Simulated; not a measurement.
# GdNi3 (R-3m): the equilibrium volume

At what volume is GdNi3 (R-3m) free of pressure?

Program: an electronic-structure code. Level of theory: DFT PBEsol, scalar-relativistic, plane waves, PAW. These are calculated values, not measurements.

### 1 Starting point

It takes space group R-3m (No. 166, trigonal). Conventional cell: a = 5.007 Å, b = 5.007 Å, c = 24.622 Å, α = 90.00°, β = 90.00°, γ = 120.00°. Gd (site symmetry -3m) has 18 Ni at 2.89 to 3.22 Å in its first shell of neighbours. Gd (site symmetry 3m) has 12 Ni at 2.89 to 3.08 Å and 3 Gd at 3.15 Å in its first shell of neighbours. Ni (site symmetry m) has 7 Ni at 2.48 to 2.54 Å and 2 Gd at 2.89 Å in its first shell of neighbours. Ni (site symmetry 3m) is surrounded by 9 Ni at 2.48 to 2.89 Å and 3 Gd at 2.89 Å. Ni (site symmetry -3m) is surrounded by 6 Ni at 2.54 Å.

As a file:

```
Gd Ni
1.0
     2.50329    1.44528    8.20718
    -2.50329    1.44528    8.20718
     0.00000   -2.89055    8.20718
Gd Ni
3 9
Direct
  0.00000 0.00000 0.00000
  0.14100 0.14100 0.14100
  0.85900 0.85900 0.85900
  0.58200 0.08200 0.58200
  0.58200 0.58200 0.08200
  0.08200 0.58200 0.58200
  0.41800 0.91800 0.41800
  0.91800 0.41800 0.41800
  0.41800 0.41800 0.91800
  0.33300 0.33300 0.33300
  0.66700 0.66700 0.66700
  0.50000 0.50000 0.50000
```

The moments start at Gd 7.00; Ni 0.80 μB.

### 2 The first run (PBEsol, 6×6×6 mesh)

The input, input.yaml:

```yaml
crystal:
  lattice:
    - [2.50328983, 1.44527506, 8.20717638]
    - [-2.50328983, 1.44527506, 8.20717638]
    - [0.0, -2.89055011, 8.20717638]
  atoms:
    - { symbol: Gd, position: [0.0, 0.0, 0.0], spin: 7.0 }
    - { symbol: Gd, position: [0.141, 0.141, 0.141], spin: 7.0 }
    - { symbol: Gd, position: [0.859, 0.859, 0.859], spin: 7.0 }
    - { symbol: Ni, position: [0.582, 0.082, 0.582], spin: 0.8 }
    - { symbol: Ni, position: [0.582, 0.582, 0.082], spin: 0.8 }
    - { symbol: Ni, position: [0.082, 0.582, 0.582], spin: 0.8 }
    - { symbol: Ni, position: [0.418, 0.918, 0.418], spin: 0.8 }
    - { symbol: Ni, position: [0.918, 0.418, 0.418], spin: 0.8 }
    - { symbol: Ni, position: [0.418, 0.418, 0.918], spin: 0.8 }
    - { symbol: Ni, position: [0.333, 0.333, 0.333], spin: 0.8 }
    - { symbol: Ni, position: [0.667, 0.667, 0.667], spin: 0.8 }
    - { symbol: Ni, position: [0.5, 0.5, 0.5], spin: 0.8 }
basis:
  ecutwfc: 420
kpoints:
  mp_grid: { grid: [6, 6, 6] }
hamiltonian:
  xc: pbesol
scf:
  occupations: { method: gaussian, width: 0.1 }
  lower_state_search: "off"
output:
  forces: true
  stress: true
  eigenvalues: true
  populations: true
  hubbard: { sites: [{ species: Gd, l: f }] }
magnetization:
  spin_polarized: true
```

The run is started by

```
$ dft run input.yaml --threads 8 --pin off --max-ram 14336MiB --backend cpu --events-out ev --progress --plain --runs-dir out
```

Output:

```text
Warning: RAYON_NUM_THREADS=8 ignored (pool sized by the plan → 8); use --threads N
basis.fft_grid_basis auto: the FFT boxes are laid along the combinations [[1, 0, -1], [0, 1, -1], [0, 0, 1]] of the cell's own vectors, 5.007, 5.007 and 8.701 Å long. The dense box has 36×36×60 points. Along the cell's own vectors, as sized, it would have 60×60×60, 2.78 times as many. Of the 12 symmetry operations that the crystal satisfies within crystal.symmetry.tolerance (time reversal apart; of a slab, those that keep its plane) the dense box along the cell's own vectors carries 12, and the one as laid loses 8 of those. basis.fft_grid_basis: typed keeps the cell's own vectors: state it where this run's energies or levels are differenced outside the engine with another run's, or held beside a run that keeps those vectors.
Gd: projections on atomic orbitals take those of the free atom [Kr 4d10] 4f7 5s2 5p6 5d1 6s2, of charge +0.00 (hamiltonian.pseudopotentials.projection_atoms); the dataset's partial waves leave at most 2.5e-4 of an orbital's norm unspanned inside its sphere
Engine: dft, aarch64-unknown-linux-gnu
Pseudopotentials: kind: paw
Pseudopotential: Gd, paw, valence charge 18, recommended cutoff 420 eV (normal), Gd.paw
Pseudopotential: Ni, paw, valence charge 18, recommended cutoff 420 eV (normal), Ni.paw
Functional definition: PBEsol
  exchange = pbesol_x
  correlation = pbesol_c
Crystal: 12 atoms, lattice volume = 178.159 Å³
Basis set: ecut = 420 eV, 3513 PW (Γ), FFT grids on a1−a3, a2−a3, a3, exchange–correlation on 72×72×120 points (8 copies of the dense FFT grid, shifted against one another)
Bands: 147, of which v1, the nominal top of the filled ones, is band 108 counted from 1 (107 counted from 0)
Symmetry: 12 space group operations
Space group: R-3m (ITA 166), of the structure as read, at distance tolerance 5.6e-5 Å
Magnetic group: BNS 166.97 (UNI 1327), of the structure as read, at distance tolerance 5.6e-5 Å
k-points: 32 of 216
Non-local potential: Gd, projectors of the file, l = 0: 3, l = 1: 2, l = 2: 2, l = 3: 3
Non-local potential: Ni, projectors of the file, l = 0: 3, l = 1: 2, l = 2: 3, l = 3: 1
PAW form: soft (Blöchl's): semilocal exchange-correlation on the pseudo side does not see the compensation charge
PAW frozen core: Gd, regenerated for the run's functional, and the local potential with it (the file was generated under x = pbe(κ = 0.804, μ = 0.2195149727645171), c = pbe(β = 0.06672455060314922))
PAW frozen core: Ni, regenerated for the run's functional, and the local potential with it (the file was generated under x = pbe(κ = 0.804, μ = 0.2195149727645171), c = pbe(β = 0.06672455060314922))
PAW one-centre angular grid: Gd, 590 points (default); XC on 64 Gauss nodes
PAW one-centre angular grid: Ni, 590 points (default); XC on 64 Gauss nodes
Initial density: superposition of atomic densities (chi_scale 0.1, normalization cell, long waves kept (reshape's long-wave potential 0.13 eV rms))
Starting moments: Σ|m| = 28.2 μB on 12 of 12 sites
Initial wavefunctions: pseudopotential atomic-orbital guess
Functional: x = pbesol(κ = 0.804, μ = 0.12345679012345678), c = pbesol(β = 0.046)
SCF iter   1: F=—  HF=-79931.954755 eV  |F-HF|=—  |Δ(HF+E_count)|=         —  Δρ=3.71e-1 (↑2.47e-1 ↓3.71e-1)  dr2=9.29e2  dr2_m=3.49e1  M=20.167 μB ∫|m|=20.177 μB  β_m=0.30  ethr=3.10e-3  ⟨swp⟩=5.1  Hψ=28445  notcnv=0  defer=359
preconditioner: auto → Kerker (q_TF=auto, 2.817 Å⁻¹)  [metal: Δε(μ)=0.001 eV  Ē_g=8.177 eV  σ=0.100 eV  W_gap=0.00  n_scr=60 (ndim 8)  ℏωp=32.7 eV  f_vac=0.000  D(μ)=48.07/eV (n_scr^D=1032)]
spin=Collinear: Kerker preconditioning applied to the charge; magnetization (m = ρ↑ − ρ↓) channel mixes plain (no charge-response kernel on spin).
SCF iter   2: F=—  HF=-80113.350345 eV  |F-HF|=—  |Δ(HF+E_count)|=    1.81e2  Δρ=5.60e-1 (↑5.60e-1 ↓4.09e-1)  dr2=1.92e3  dr2_m=5.03e1  M=5.822 μB ∫|m|=5.876 μB  β_m=0.30  ethr=3.10e-3  ⟨swp⟩=5.9  Hψ=25635  notcnv=0  defer=1304
SCF iter   3: F=—  HF=-79945.581885 eV  |F-HF|=—  |Δ(HF+E_count)|=    1.68e2  Δρ=4.04e-1 (↑4.04e-1 ↓3.24e-1)  dr2=6.73e2  dr2_m=8.67e1  M=14.948 μB ∫|m|=15.025 μB  β_m=0.30  ethr=3.10e-3  ⟨swp⟩=4.7  Hψ=21152  notcnv=0  defer=1370
SCF iter   4: F=—  HF=-79932.758295 eV  |F-HF|=—  |Δ(HF+E_count)|=    1.28e1  Δρ=2.27e-1 (↑1.66e-1 ↓2.27e-1)  dr2=2.48e2  dr2_m=1.82e1  M=16.079 μB ∫|m|=16.161 μB  β_m=0.30  ethr=3.10e-3  ⟨swp⟩=3.5  Hψ=18937  notcnv=0  defer=1285
SCF iter   5: F=—  HF=-79929.014947 eV  |F-HF|=—  |Δ(HF+E_count)|=    3.74e0  Δρ=1.77e-1 (↑1.77e-1 ↓1.37e-1)  dr2=6.47e1  dr2_m=3.30e1  M=20.950 μB ∫|m|=20.997 μB  β_m=0.30  ethr=3.10e-3  ⟨swp⟩=4.7  Hψ=22192  notcnv=0  defer=1220
SCF iter   6: F=—  HF=-79930.670120 eV  |F-HF|=—  |Δ(HF+E_count)|=    1.66e0  Δρ=1.77e-1 (↑1.33e-1 ↓1.77e-1)  dr2=8.60e0  dr2_m=3.83e1  M=22.487 μB ∫|m|=22.571 μB  β_m=0.30  ethr=3.10e-3  ⟨swp⟩=2.8  Hψ=14863  notcnv=0  defer=1239
SCF iter   7: F=—  HF=-79932.286650 eV  |F-HF|=—  |Δ(HF+E_count)|=    1.62e0  Δρ=1.31e-1 (↑9.06e-2 ↓1.31e-1)  dr2=6.54e0  dr2_m=1.96e1  M=22.577 μB ∫|m|=22.662 μB  β_m=0.30  ethr=3.10e-3  ⟨swp⟩=2.6  Hψ=11416  notcnv=0  defer=1228
SCF iter   8: F=—  HF=-79932.811496 eV  |F-HF|=—  |Δ(HF+E_count)|=   5.25e-1  Δρ=9.23e-2 (↑6.92e-2 ↓9.23e-2)  dr2=5.35e0  dr2_m=9.97e0  M=22.782 μB ∫|m|=22.861 μB  β_m=0.30  ethr=3.03e-3  ⟨swp⟩=2.6  Hψ=13389  notcnv=0  defer=1214
SCF iter   9: F=—  HF=-79960.998603 eV  |F-HF|=—  |Δ(HF+E_count)|=    2.82e1  Δρ=6.28e-1 (↑1.74e-1 ↓6.28e-1)  dr2=1.41e3  dr2_m=1.12e2  M=11.137 μB ∫|m|=11.256 μB  β_m=0.30  ethr=2.48e-3  ⟨swp⟩=3.8  Hψ=20148  notcnv=0  defer=1205
SCF iter  10: F=—  HF=-79930.900965 eV  |F-HF|=—  |Δ(HF+E_count)|=    3.01e1  Δρ=1.82e-1 (↑1.45e-1 ↓1.82e-1)  dr2=7.49e0  dr2_m=4.27e1  M=22.149 μB ∫|m|=22.277 μB  β_m=0.30  ethr=2.48e-3  ⟨swp⟩=4.2  Hψ=20323  notcnv=0  defer=1338
[... 3 lines left out ...]
spin-set hold released at iteration 12 (site moments contracting): the magnetisation degrees of freedom join the quasi-Newton model from the next iteration; the mixer history was flushed
[... 33 lines left out ...]
SCF iter  46: F=—  HF=-79933.124765 eV  |F-HF|=—  |Δ(HF+E_count)|=   2.61e-3  Δρ=2.49e-3 (↑2.49e-3 ↓1.26e-3)  dr2=1.74e-2  dr2_m=2.17e-3  M=20.594 μB ∫|m|=22.420 μB  β_m=0.38  ethr=7.51e-8  ⟨swp⟩=2.9  Hψ=17566  notcnv=0  defer=1244
SCF iter  47: F=—  HF=-79933.120317 eV  |F-HF|=—  |Δ(HF+E_count)|=   4.45e-3  Δρ=1.65e-3 (↑1.65e-3 ↓9.82e-4)  dr2=1.94e-3  dr2_m=2.52e-3  M=21.028 μB ∫|m|=21.814 μB  ethr=7.51e-8  ⟨swp⟩=9.5  Hψ=59209  notcnv=0
Mixer restart at iter 47: flushing history
iteration 47: the SCF's residuals had fallen too slowly under its mixing. It goes on by minimising its free energy, and can end on another state than longer mixing would; under `scf.algorithm: density_mixing` no SCF does so, but by `scf.convergence.dm_fallback`
SCF iter  48: F=—  HF=-79933.123743 eV  |F-HF|=—  |Δ(HF+E_count)|=   3.43e-3  Δρ=9.97e-4 (↑6.86e-4 ↓9.97e-4)  dr2=5.80e-4  dr2_m=1.03e-3  M=20.588 μB ∫|m|=22.417 μB  ethr=7.51e-8  ⟨swp⟩=5.3  Hψ=58078  notcnv=0
SCF iter  49: F=—  HF=-79933.124505 eV  |F-HF|=—  |Δ(HF+E_count)|=   7.62e-4  Δρ=3.88e-4 (↑1.95e-4 ↓3.88e-4)  dr2=4.00e-4  dr2_m=5.90e-5  M=20.348 μB ∫|m|=22.820 μB  ethr=7.51e-8  ⟨swp⟩=5.0  Hψ=49546  notcnv=0
SCF iter  50: F=—  HF=-79933.124510 eV  |F-HF|=—  |Δ(HF+E_count)|=   4.74e-6  Δρ=6.88e-5 (↑6.88e-5 ↓4.04e-5)  dr2=1.52e-5  dr2_m=3.39e-6  M=20.380 μB ∫|m|=22.765 μB  ethr=7.51e-8  ⟨swp⟩=3.7  Hψ=40482  notcnv=0
SCF iter  51: F=—  HF=-79933.124509 eV  |F-HF|=—  |Δ(HF+E_count)|=   1.21e-6  Δρ=2.81e-5 (↑2.81e-5 ↓1.23e-5)  dr2=1.47e-6  dr2_m=5.13e-7  M=20.383 μB ∫|m|=22.762 μB  ethr=7.05e-9  ⟨swp⟩=2.0  Hψ=24458  notcnv=0
SCF iter  52: F=—  HF=-79933.124509 eV  |F-HF|=—  |Δ(HF+E_count)|=   5.53e-8  Δρ=4.83e-6 (↑2.57e-6 ↓4.83e-6)  dr2=3.47e-8  dr2_m=1.53e-8  M=20.386 μB ∫|m|=22.757 μB  ethr=4.63e-11  ⟨swp⟩=3.6  Hψ=35540  notcnv=0
SCF iter  53: F=-79933.124509 eV  HF=-79933.124509 eV  |F-HF|=4.07e-10  |Δ(HF+E_count)|=   3.49e-9  Δρ=4.21e-7 (↑4.21e-7 ↓1.79e-7)  dr2=3.69e-10  dr2_m=7.01e-11  M=20.386 μB ∫|m|=22.756 μB  ethr=1.61e-11  ⟨swp⟩=2.5  Hψ=27560  notcnv=0
SCF iter  54: F=-79933.124509 eV  HF=-79933.124509 eV  |F-HF|=4.07e-10  |Δ(HF+E_count)|=    0.00e0  Δρ=4.24e-7 (↑4.24e-7 ↓1.81e-7)  dr2=3.74e-10  dr2_m=7.08e-11  M=20.386 μB ∫|m|=22.756 μB  ethr=1.00e-12  ⟨swp⟩=2.0  Hψ=26413  notcnv=0
SCF 1 converged in 54 iterations: F = -79933.124509 eV  dr2 = 3.74e-10
SCF converged after 54 iterations
Magnetization: 20.3862 μB (118.1931 up, 97.8069 down)
Absolute magnetization: 22.7571 μB (∫|ρ↑−ρ↓|, with the PAW one-centre terms)
Spin contamination: 0.9170 ħ² per cell (⟨S²⟩ above its minimum at these occupations)
Per-site moments (μB) at R_I (Å): [(6.963030800430968, 1.1923567281550809), (6.9674990678228035, 1.1938800971060968), (6.967499067822803, 1.193880097106097), (-0.12821208849888652, 1.0214659950236527), (-0.12821208849888643, 1.0214659950236527), (-0.1282120884988868, 1.0214659950236527), (-0.12821208849888713, 1.0214659950236535), (-0.1282120884988875, 1.0214659950236535), (-0.12821208849888638, 1.0214659950236538), (-0.1607560793849491, 1.0214659950236535), (-0.16075607938494801, 1.0214659950236527), (-0.07003758353879516, 1.046358285719793)]
Free energy (F): -79933.124509 eV
Harris-Foulkes:  -79933.124509 eV  (|F-HF|=4.07e-10)
Internal energy: -79933.051171 eV  (E = F + TS)
E sigma→0 (E₀):  -79933.087840 eV
Entropy (-TS):   -0.073338 eV (-6.112 meV/atom)
Fermi energy:    16.562686 eV
--- Per-component energies (eV) ---
  E_band       = -2590.597370
  E_kinetic    = 3764.810209
  E_local      = -40320.919763  (includes V_loc(G=0)·N_el)
  E_nonlocal   = 6610.745183
  E_hartree    = 17072.469558
  E_xc         = -1455.725583
  E_vxc        = -1741.846357  (∫ρ·V_xc dr)
  E_paw        = -33404.916206  (= ΣΔE_a)
  E_vpaw       = -5048.327767  (= ΣTr[D̂ρ^β])
  E_aug_tail   = 0.004135  (compensation charges beyond the density's cutoff)
  E_ewald      = -32203.277815
  E_core_change = 3.759112  (= ΣΔE_core)
  E_smearing   = -0.073338  (= −TS)
  E_closure    = 0.000000  (closes the sum)
  Σ components = -79933.124509   (vs F -79933.124509, Δ=0.00e0)
--- Forces (eV/Å), atoms counted from 1 ---
  atom   1  Gd    -0.00000000     0.00000000     0.00000000
  atom   2  Gd     0.00000000    -0.00000000    -0.40532834
  atom   3  Gd     0.00000000     0.00000000     0.40532834
  atom   4  Ni    -0.01795719     0.01036759    -0.07916954
  atom   5  Ni     0.00000000    -0.02073517    -0.07916954
  atom   6  Ni     0.01795719     0.01036759    -0.07916954
  atom   7  Ni     0.01795719    -0.01036759     0.07916954
  atom   8  Ni    -0.01795719    -0.01036759     0.07916954
  atom   9  Ni     0.00000000     0.02073517     0.07916954
  atom  10  Ni     0.00000000    -0.00000000    -0.06587796
  atom  11  Ni     0.00000000     0.00000000     0.06587796
  atom  12  Ni     0.00000000     0.00000000    -0.00000000
  max |Σ_I F_I| component: 6.94e-17 eV/Å
--- Stress (GPa, compression-positive) ---
       -8.253340       0.000000       0.000000
        0.000000      -8.253340      -0.000000
       -0.000000      -0.000000      -9.134214
  P = ⅓ Tr σ = -8.5470 GPa (-85.470 kbar)
--- Band table (eV; the first three rows and the last of 64) ---
  k-point 0 ↑: bands = ["-86.0318", "-85.9837", "-85.9836", "-85.9679", "-85.9679", "-85.9679", "-85.9679", "-85.7817", "-85.7803", "-46.6592", "-46.6408", "-46.5942", "-46.5713", "-46.5713", "-46.5484", "-46.5421", "-46.5421", "-46.5349", "-46.5349", "-46.5278", "-46.5177", "-46.5177", "-46.5057", "-46.5057", "-46.4618", "-46.4618", "-46.4615", "-46.4615", "-46.4519", "-46.4519", "-46.4290", "-46.4087", "-46.2751", "-46.2751", "-46.2650", "-46.2650", "-27.9703", "-27.9065", "-27.8075", "-5.7587", "-5.7587", "-5.6127", "-5.4465", "-5.3368", "-5.3368", "-5.1997", "-5.1243", "-5.1243", "9.0032", "11.1281", "11.6562", "12.4266", "12.4266", "12.4531", "12.4593", "12.4593", "12.4699", "12.5021", "12.5021", "12.5040", "12.5041", "12.5279", "12.5437", "12.5437", "12.5978", "12.5978", "12.6009", "12.6034", "12.6133", "12.6207", "12.6207", "12.6483", "12.9188", "13.1829", "13.2668", "13.2668", "13.3480", "13.3480", "13.3960", "13.7418", "13.8940", "13.8940", "13.9195", "14.1279", "14.1279", "14.3316", "14.3316", "14.5142", "14.5296", "14.5296", "14.7321", "14.7321", "14.9642", "14.9642", "15.0389", "15.0389", "15.1175", "15.3311", "15.3590", "15.3590", "15.4077", "15.5747", "15.5747", "15.7022", "15.7022", "15.7340", "15.7543", "15.8607", "15.8607", "15.9670", "15.9670", "16.0087", "16.0087", "16.3821", "16.3821", "16.6031", "16.7300", "16.7301", "17.0373", "17.0864", "17.0864", "17.1605", "17.1605", "17.4527", "17.4527", "17.6303", "17.8106", "17.8106", "18.2822", "18.2822", "18.5751", "21.4729", "21.6745", "21.6745", "22.2598", "23.5379", "23.5379", "23.7345", "23.9034", "23.9034", "24.0575", "24.0575", "24.1816", "24.6422", "24.6422", "24.8487", "26.4837"]
[... 3 lines left out ...]
--- Löwdin populations: 12 sites ---
  site symbol       q [e]    m [muB]
     0     Gd     18.1675     7.1704
     1     Gd     18.2441     7.1759
     2     Gd     18.2441     7.1759
     3     Ni     17.7303    -0.1318
     4     Ni     17.7303    -0.1318
     5     Ni     17.7303    -0.1318
     6     Ni     17.7303    -0.1318
     7     Ni     17.7303    -0.1318
     8     Ni     17.7303    -0.1318
     9     Ni     17.7567    -0.1640
    10     Ni     17.7567    -0.1640
    11     Ni     17.6822    -0.0768
  spilling = 0.008179 (of n_electrons = 216.000000)
--- Occupation matrices: 3 shells (Löwdin-built; ε = 2.00e-2, provisional) ---
  Gd0 f_4F: site group D3d (-3m)
  Gd0 f_4F up     Tr n = 6.9938  λ = 0.999 0.999 0.999 0.999 0.999 0.999 0.999  [7× z3 0.14 Eu(0.57)]
  Gd0 f_4F dn     Tr n = 0.1319  λ = 0.012 0.017 0.017 0.017 0.019 0.019 0.033  [7× z3 0.14 Eu(0.57)]
  Gd1 f_4F: site group C3v (3m)
  Gd1 f_4F up     Tr n = 6.9897  λ = 0.998 0.998 0.998 0.998 0.999 0.999 0.999  [7× z3 0.14 (T1 0.43) E(0.57)]
  Gd1 f_4F dn     Tr n = 0.1437  λ = 0.012 0.020 0.020 0.022 0.022 0.024 0.024  [7× z3 0.14 (T1 0.43) E(0.57)]
  Gd2 f_4F: site group C3v (3m)
  Gd2 f_4F up     Tr n = 6.9897  λ = 0.998 0.998 0.998 0.998 0.999 0.999 0.999  [7× z3 0.14 (T1 0.43) E(0.57)]
  Gd2 f_4F dn     Tr n = 0.1437  λ = 0.012 0.020 0.020 0.022 0.022 0.024 0.024  [7× z3 0.14 (T1 0.43) E(0.57)]
  Tr n, λ and their labels are of the run-group-symmetrised matrices; stabiliser: 12 of 24 elements of G0×{1,Θ} (closed), max defect 6.1e-15 at τ = 4.2e-3
```

It took 4.3 min on 8 threads of Arm Neoverse V2, shared host; peak memory 5.3 GiB.

Read off: volume 14.847 Å³/atom, pressure -8.55 GPa, no gap, spin moments in the atoms' spheres Gd 6.96, 6.97; Ni -0.13, -0.16, -0.07 μB.

[end of part 1 of 3]
